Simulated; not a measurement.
Mg2TeS:

```
CELL_PARAMETERS angstrom
2.15477 1.24406 7.08151
-2.15477 1.24406 7.08151
0.00000 -2.48811 7.08151
ATOMIC_POSITIONS crystal
Te 0.87690 0.87690 0.87690
S 0.37388 0.37388 0.37388
Mg 0.48995 0.48995 0.48995
Mg 0.00928 0.00928 0.00928
```

The cell comes from a database or a generator and needn't be the stable form of this composition.

Base run:

- Program: an electronic-structure code
- Functional: PBEsol
- Potentials or basis: all-electron LAPW, scalar-relativistic
- Cutoff: 193 eV
- Density cutoff: 772 eV
- Basis error allowed: 0.002 eV/atom
- k mesh: 7 × 7 × 7
- Occupations: fermi-dirac, width 0.05 eV
- Spin: no spin polarisation

Its results: band gap on the k mesh 1.38 eV, direct; pressure -1.3 GPa; largest force 0.031 eV/Å.

Q: The run is repeated on the same cell with these changes: functional from PBEsol to LDA. What comes out?

A: Band gap on the k mesh 1.27 eV, direct; pressure -2.7 GPa; largest force 0.039 eV/Å.

LDA binds more tightly than PBEsol, so the same cell stands under less pressure.

Caveats: spin-orbit coupling is left out, which moves the levels of the heavy elements.

Not every run made on this cell is shown here.

Wall-clock times with 4 atoms in the input: LDA band structure, 22 s; PBEsol band structure, 24 s. They ran on 2 threads of Arm Neoverse V2. Each time covers all that its run computed. The hosts were shared, so the times are rough. The program was a development build.
